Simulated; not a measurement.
# CaH+: the potential curve near its minimum

Aim: the potential curve near its minimum, for CaH+, with the cost of each level. Charge +1.

Computed with an electronic-structure code (the levels named in each step, unless a step's input says otherwise).

**Experimental background.**

Calcium monohydride cation, $\mathrm{CaH^+}$

The gas-phase cation has been studied as a single trapped molecular ion. Frequency-comb Raman spectroscopy with quantum-logic readout gives $\mathrm{^{40}CaH^+}$ a rotational constant $B_R = 142\,501\,777.9 \pm 1.7$ kHz [2]. The centrifugal constants, derived from the frequencies of four rotational transitions, are $D_R = 5.81217 \pm 0.00019$ MHz, where $-D_R$ multiplies $J^2(J+1)^2$, and $H_R = 222.9 \pm 7.2$ Hz, which multiplies $J^3(J+1)^3$ [2]. Zero-point motion lowers $B_R$ below its equilibrium value by far more than the experimental uncertainty.

The permanent electric dipole moment is $5.34 \pm 0.19$ D (95% confidence interval), obtained from the Stark shift of the transition between $J=2$ and $J=0$ in the radio-frequency field of the trap [3]. Because the dipole moment of an ion depends on the chosen origin, a calculated value for comparison must refer to the centre of mass.

Resonance-enhanced multiphoton dissociation of an ion held in a Coulomb crystal with two $\mathrm{Ca^+}$ ions, its internal states at room temperature, shows two vibrational overtones without rotational resolution. The peaks lie at $812 \pm 3$ nm and $890 \pm 3$ nm, and are assigned with the help of calculations to $v'=10 \leftarrow v=0$ and $v'=9 \leftarrow v=0$, respectively [1].

Sources

[1] "Observation of vibrational overtones by single-molecule resonant photodissociation" (2015, doi:10.1038/ncomms8825)
[2] "Precision frequency-comb terahertz spectroscopy on pure quantum states of a single molecular ion" (2019, arXiv:1911.12808)
[3] "Rotational spectroscopy of a single molecular ion at sub part-per-trillion resolution" (2022, arXiv:2207.10215)

The runs below aren't set against these values.

## (1) The system as given

Bond lengths: Ca1–H2 1.836 Å.

Coordinates:

```xyz
2

Ca    0.0000    0.0000    0.0000
H     0.0000    0.0000    1.8358
```

## (2) A rough first relaxation, PBE-D4/def2-SVP

File input.yaml:

```yaml
crystal:
  periodic: [false, false, false]
  atoms:
    - { symbol: Ca, position_ang: [0.0, 0.0, 0.0] }
    - { symbol: H, position_ang: [0.0, 0.0, 1.83578] }
total_charge: 1
basis:
  gaussian: { orbitals: def2-SVP }
hamiltonian:
  xc: pbe
  dispersion: d4
relax:
  f_tol: 0.03
  max_steps: 200
```

Command:

```console
> dft run input.yaml --threads 2 --pin off --max-ram 5120MiB --backend cpu --events-out ev --progress --plain --runs-dir out
```

Output, cut to the lines that bear on the results:

```text
Warning: RAYON_NUM_THREADS=2 ignored (pool sized by the plan → 2); use --threads N
[...]
Functional definition: PBE
[...]
363 factors; integrals over basis functions are off by at most 5.5e-4 eV
[...]
mean field -18438.50526197 eV, -677.6025703098 hartree, gradient 5.8e-5 eV, S^2 0.000000; 0 other end points of the search recorded, 0 dependent functions left out
[...]
reference -18438.50533316 eV, -677.6025729257 hartree; 10, 10 occupied and 19, 19 virtual orbitals, 363 factors
relax step   1: F+E_penalty+E_count = -18438.52509391 eV  Δ(F+E_penalty+E_count) = +0.000e0 eV  max|allowed force component| = 4.127e-1 eV/Å  Δτ_max = 0.0000 Å  (22 SCF iters, accepted)
[...]
relax step   4: F+E_penalty+E_count = -18438.53486226 eV  Δ(F+E_penalty+E_count) = -1.936e-4 eV  max|allowed force component| = 1.310e-3 eV/Å  Δτ_max = 0.0034 Å  (17 SCF iters, accepted)
363 factors; integrals over basis functions are off by at most 6.0e-4 eV
[...]
mean field -18438.51552967 eV, -677.6029476407 hartree, gradient 7.2e-5 eV, S^2 0.000000; 1 other end points of the search recorded, 0 dependent functions left out
[...]
reference -18438.51559888 eV, -677.6029501842 hartree; 10, 10 occupied and 19, 19 virtual orbitals, 363 factors
Total energy: -18438.53493147 eV, -677.6036606436 hartree
Atom 0 at     0.000000     0.000000    -0.024205 Å, force    -0.000000     0.000000    -0.001310 eV/Å
Atom 1 at    -0.000000    -0.000000     1.859985 Å, force    -0.000000    -0.000000     0.001310 eV/Å
Dipole moment:     0.000000     0.000000    -0.972869 e Å
```

Run time: 3.9 s. Hardware: 2 threads of AMD EPYC (Zen 3), shared host; peak memory 0.097 GiB.

The steps of the relaxation:

```
step  energy from step 1 (eV)  largest force component (eV/Å)
   1                   0.0000                          0.4127
   2                  -0.0043                          0.2812
   3                  -0.0096                          0.0556
   4                  -0.0098                          0.0013
```

Step 1 is the start.

Before: Bond lengths: Ca1–H2 1.836 Å.

After: Bond lengths: Ca1–H2 1.884 Å.

## (3) Relaxation, PBE0-D4/def2-TZVPP

File input.yaml:

```yaml
crystal:
  periodic: [false, false, false]
  atoms:
    - { symbol: Ca, position_ang: [0.0, 0.0, -0.02420467] }
    - { symbol: H, position_ang: [0.0, 0.0, 1.85998467] }
total_charge: 1
basis:
  gaussian: { orbitals: def2-TZVPP }
hamiltonian:
  xc: pbe0
  dispersion: d4
relax:
  f_tol: 0.002
  max_steps: 150
```

Command:

```console
> dft run input.yaml --threads 2 --pin off --max-ram 5120MiB --backend cpu --events-out ev --progress --plain --runs-dir out
```

Output, cut to the lines that bear on the results:

```text
Warning: RAYON_NUM_THREADS=2 ignored (pool sized by the plan → 2); use --threads N
[...]
Functional definition: PBE0
[...]
487 factors; integrals over basis functions are off by at most 3.6e-4 eV
[...]
mean field -18442.23227622 eV, -677.7395355570 hartree, gradient 3.7e-5 eV, S^2 0.000000; 0 other end points of the search recorded, 0 dependent functions left out
[...]
reference -18442.23229725 eV, -677.7395363300 hartree; 10, 10 occupied and 40, 40 virtual orbitals, 487 factors
[...]
reference -18442.23230366 eV, -677.7395365655 hartree; 10, 10 occupied and 40, 40 virtual orbitals, 487 factors
Total energy: -18442.24826670 eV, -677.7401231965 hartree
Atom 0 at    -0.000000     0.000000    -0.022936 Å, force    -0.000000    -0.000000    -0.000212 eV/Å
Atom 1 at     0.000000    -0.000000     1.858716 Å, force     0.000000    -0.000000     0.000212 eV/Å
Dipole moment:     0.000000    -0.000000    -1.043859 e Å
```

It took 4.8 s on 2 threads of AMD EPYC (Zen 3), shared host; peak memory 0.1 GiB.

Step by step:

| step | energy from step 1 (eV) | largest force component (eV/Å) |
| --- | --- | --- |
| 1 | 0.0000 | 0.0210 |
| 2 | 0.0000 | 0.0266 |
| 3 | 0.0000 | 0.0002 |

Step 1 is the start. Step 2 was tried and not accepted.

Before: Bond lengths: Ca1–H2 1.884 Å.

After: Bond lengths: Ca1–H2 1.882 Å.

## (4) Bond length 1.6559 Å, PBE0-D4/def2-QZVPP

File input.yaml:

```yaml
crystal:
  periodic: [false, false, false]
  atoms:
    - { symbol: Ca, position_ang: [0.0, 0.0, 0.0] }
    - { symbol: H, position_ang: [0.0, 0.0, 1.6559] }
total_charge: 1
basis:
  gaussian: { orbitals: def2-QZVPP.json }
hamiltonian:
  xc: pbe0
  dispersion: d4
```

Command:

```console
> dft run input.yaml --threads 2 --pin off --max-ram 5120MiB --backend cpu --events-out ev --progress --plain --runs-dir out
```

Output, cut to the lines that bear on the results:

```text
Warning: RAYON_NUM_THREADS=2 ignored (pool sized by the plan → 2); use --threads N
[...]
Functional definition: PBE0
[...]
529 factors; their error is unknown
[...]
mean field -18442.46060554 eV, -677.7479265050 hartree, gradient 2.8e-5 eV, S^2 0.000000; 0 other end points of the search recorded, 0 dependent functions left out
reference -18442.46063475 eV, -677.7479275782 hartree; 10, 10 occupied and 90, 90 virtual orbitals, 529 factors
Total energy: -18442.47901072 eV, -677.7486028825 hartree
```

Wall time 1.5 s (2 threads of AMD EPYC (Zen 3), shared host); peak memory 0.13 GiB.

## (5) Bond length 1.7311 Å, PBE0-D4/def2-QZVPP

input.yaml, as its differences from that of step 4:

```diff
@@ -4,3 +4,3 @@
     - { symbol: Ca, position_ang: [0.0, 0.0, 0.0] }
-    - { symbol: H, position_ang: [0.0, 0.0, 1.6559] }
+    - { symbol: H, position_ang: [0.0, 0.0, 1.7311] }
 total_charge: 1
```

Command:

```console
> dft run input.yaml --threads 2 --pin off --max-ram 5120MiB --backend cpu --events-out ev --progress --plain --runs-dir out
```

Output, cut to the lines that bear on the results:

```text
Warning: RAYON_NUM_THREADS=2 ignored (pool sized by the plan → 2); use --threads N
[...]
Functional definition: PBE0
[...]
529 factors; their error is unknown
[...]
mean field -18442.60988002 eV, -677.7534122408 hartree, gradient 3.8e-5 eV, S^2 0.000000; 0 other end points of the search recorded, 0 dependent functions left out
reference -18442.60990997 eV, -677.7534133414 hartree; 10, 10 occupied and 90, 90 virtual orbitals, 529 factors
Total energy: -18442.62732704 eV, -677.7540534070 hartree
```

Wall time 1.5 s (2 threads of AMD EPYC (Zen 3), shared host); peak memory 0.13 GiB.

## (6) Bond length 1.797 Å, PBE0-D4/def2-QZVPP

input.yaml, as its differences from that of step 5:

```diff
@@ -4,3 +4,3 @@
     - { symbol: Ca, position_ang: [0.0, 0.0, 0.0] }
-    - { symbol: H, position_ang: [0.0, 0.0, 1.7311] }
+    - { symbol: H, position_ang: [0.0, 0.0, 1.797] }
 total_charge: 1
```

Command:

```console
> dft run input.yaml --threads 2 --pin off --max-ram 5120MiB --backend cpu --events-out ev --progress --plain --runs-dir out
```

Output, cut to the lines that bear on the results:

```text
Warning: RAYON_NUM_THREADS=2 ignored (pool sized by the plan → 2); use --threads N
[...]
Functional definition: PBE0
[...]
529 factors; their error is unknown
[...]
mean field -18442.67993209 eV, -677.7559866068 hartree, gradient 3.4e-5 eV, S^2 0.000000; 0 other end points of the search recorded, 0 dependent functions left out
reference -18442.67996258 eV, -677.7559877274 hartree; 10, 10 occupied and 90, 90 virtual orbitals, 529 factors
Total energy: -18442.69667545 eV, -677.7566019140 hartree
```

It took 1.5 s on 2 threads of AMD EPYC (Zen 3), shared host; peak memory 0.13 GiB.

## (7) Bond length 1.844 Å, PBE0-D4/def2-QZVPP

input.yaml, as its differences from that of step 6:

```diff
@@ -4,3 +4,3 @@
     - { symbol: Ca, position_ang: [0.0, 0.0, 0.0] }
-    - { symbol: H, position_ang: [0.0, 0.0, 1.797] }
+    - { symbol: H, position_ang: [0.0, 0.0, 1.844] }
 total_charge: 1
```

Command:

```console
> dft run input.yaml --threads 2 --pin off --max-ram 5120MiB --backend cpu --events-out ev --progress --plain --runs-dir out
```

Output, cut to the lines that bear on the results:

```text
Warning: RAYON_NUM_THREADS=2 ignored (pool sized by the plan → 2); use --threads N
[...]
Functional definition: PBE0
[...]
529 factors; their error is unknown
[...]
mean field -18442.70111338 eV, -677.7567650048 hartree, gradient 3.7e-5 eV, S^2 0.000000; 0 other end points of the search recorded, 0 dependent functions left out
reference -18442.70114419 eV, -677.7567661370 hartree; 10, 10 occupied and 90, 90 virtual orbitals, 529 factors
Total energy: -18442.71742069 eV, -677.7573642873 hartree
```

Wall time 1.6 s (2 threads of AMD EPYC (Zen 3), shared host); peak memory 0.14 GiB.

## (8) Bond length 1.8817 Å, PBE0-D4/def2-QZVPP

input.yaml, as its differences from that of step 7:

```diff
@@ -4,3 +4,3 @@
     - { symbol: Ca, position_ang: [0.0, 0.0, 0.0] }
-    - { symbol: H, position_ang: [0.0, 0.0, 1.844] }
+    - { symbol: H, position_ang: [0.0, 0.0, 1.8817] }
 total_charge: 1
```

Command:

```console
> dft run input.yaml --threads 2 --pin off --max-ram 5120MiB --backend cpu --events-out ev --progress --plain --runs-dir out
```

Output, cut to the lines that bear on the results:

```text
Warning: RAYON_NUM_THREADS=2 ignored (pool sized by the plan → 2); use --threads N
[...]
Functional definition: PBE0
[...]
529 factors; their error is unknown
[...]
mean field -18442.70324676 eV, -677.7568434052 hartree, gradient 3.7e-5 eV, S^2 0.000000; 0 other end points of the search recorded, 0 dependent functions left out
reference -18442.70327778 eV, -677.7568445451 hartree; 10, 10 occupied and 90, 90 virtual orbitals, 529 factors
Total energy: -18442.71924044 eV, -677.7574311619 hartree
```

Wall time 1.5 s (2 threads of AMD EPYC (Zen 3), shared host); peak memory 0.13 GiB.

## (9) Bond length 1.9287 Å, PBE0-D4/def2-QZVPP

input.yaml, as its differences from that of step 8:

```diff
@@ -4,3 +4,3 @@
     - { symbol: Ca, position_ang: [0.0, 0.0, 0.0] }
-    - { symbol: H, position_ang: [0.0, 0.0, 1.8817] }
+    - { symbol: H, position_ang: [0.0, 0.0, 1.9287] }
 total_charge: 1
```

Command:

```console
> dft run input.yaml --threads 2 --pin off --max-ram 5120MiB --backend cpu --events-out ev --progress --plain --runs-dir out
```

Output, cut to the lines that bear on the results:

```text
Warning: RAYON_NUM_THREADS=2 ignored (pool sized by the plan → 2); use --threads N
[...]
Functional definition: PBE0
[...]
529 factors; their error is unknown
[...]
mean field -18442.68975066 eV, -677.7563474328 hartree, gradient 6.8e-5 eV, S^2 0.000000; 0 other end points of the search recorded, 0 dependent functions left out
reference -18442.68978189 eV, -677.7563485803 hartree; 10, 10 occupied and 90, 90 virtual orbitals, 529 factors
Total energy: -18442.70539674 eV, -677.7569224155 hartree
```

Run time: 1.7 s. Hardware: 2 threads of AMD EPYC (Zen 3), shared host; peak memory 0.13 GiB.

## (10) Bond length 1.9851 Å, PBE0-D4/def2-QZVPP

input.yaml, as its differences from that of step 9:

```diff
@@ -4,3 +4,3 @@
     - { symbol: Ca, position_ang: [0.0, 0.0, 0.0] }
-    - { symbol: H, position_ang: [0.0, 0.0, 1.9287] }
+    - { symbol: H, position_ang: [0.0, 0.0, 1.9851] }
 total_charge: 1
```

Command:

```console
> dft run input.yaml --threads 2 --pin off --max-ram 5120MiB --backend cpu --events-out ev --progress --plain --runs-dir out
```

Output, cut to the lines that bear on the results:

```text
Warning: RAYON_NUM_THREADS=2 ignored (pool sized by the plan → 2); use --threads N
[...]
Functional definition: PBE0
[...]
529 factors; their error is unknown
[...]
mean field -18442.65317651 eV, -677.7550033575 hartree, gradient 1.7e-6 eV, S^2 0.000000; 0 other end points of the search recorded, 0 dependent functions left out
reference -18442.65320791 eV, -677.7550045113 hartree; 10, 10 occupied and 90, 90 virtual orbitals, 529 factors
Total energy: -18442.66846977 eV, -677.7555653744 hartree
```

Wall time 1.7 s (2 threads of AMD EPYC (Zen 3), shared host); peak memory 0.13 GiB.

## (11) Bond length 2.051 Å, PBE0-D4/def2-QZVPP

input.yaml, as its differences from that of step 10:

```diff
@@ -4,3 +4,3 @@
     - { symbol: Ca, position_ang: [0.0, 0.0, 0.0] }
-    - { symbol: H, position_ang: [0.0, 0.0, 1.9851] }
+    - { symbol: H, position_ang: [0.0, 0.0, 2.051] }
 total_charge: 1
```

Command:

```console
> dft run input.yaml --threads 2 --pin off --max-ram 5120MiB --backend cpu --events-out ev --progress --plain --runs-dir out
```

Output, cut to the lines that bear on the results:

```text
Warning: RAYON_NUM_THREADS=2 ignored (pool sized by the plan → 2); use --threads N
[...]
Functional definition: PBE0
[...]
529 factors; their error is unknown
[...]
mean field -18442.58703973 eV, -677.7525728757 hartree, gradient 2.4e-6 eV, S^2 0.000000; 0 other end points of the search recorded, 0 dependent functions left out
reference -18442.58707123 eV, -677.7525740333 hartree; 10, 10 occupied and 90, 90 virtual orbitals, 529 factors
Total energy: -18442.60201771 eV, -677.7531233063 hartree
```

Wall time 1.4 s (2 threads of AMD EPYC (Zen 3), shared host); peak memory 0.13 GiB.

## (12) Bond length 2.1451 Å, PBE0-D4/def2-QZVPP

input.yaml, as its differences from that of step 11:

```diff
@@ -4,3 +4,3 @@
     - { symbol: Ca, position_ang: [0.0, 0.0, 0.0] }
-    - { symbol: H, position_ang: [0.0, 0.0, 2.051] }
+    - { symbol: H, position_ang: [0.0, 0.0, 2.1451] }
 total_charge: 1
```

Command:

```console
> dft run input.yaml --threads 2 --pin off --max-ram 5120MiB --backend cpu --events-out ev --progress --plain --runs-dir out
```

Output, cut to the lines that bear on the results:

```text
Warning: RAYON_NUM_THREADS=2 ignored (pool sized by the plan → 2); use --threads N
[...]
Functional definition: PBE0
[...]
529 factors; their error is unknown
[...]
mean field -18442.45844003 eV, -677.7478469238 hartree, gradient 4.1e-6 eV, S^2 0.000000; 0 other end points of the search recorded, 0 dependent functions left out
reference -18442.45847154 eV, -677.7478480816 hartree; 10, 10 occupied and 90, 90 virtual orbitals, 529 factors
Total energy: -18442.47319968 eV, -677.7483893308 hartree
```

It took 1.4 s on 2 threads of AMD EPYC (Zen 3), shared host; peak memory 0.13 GiB.

(Continued in part 2 of 3.)
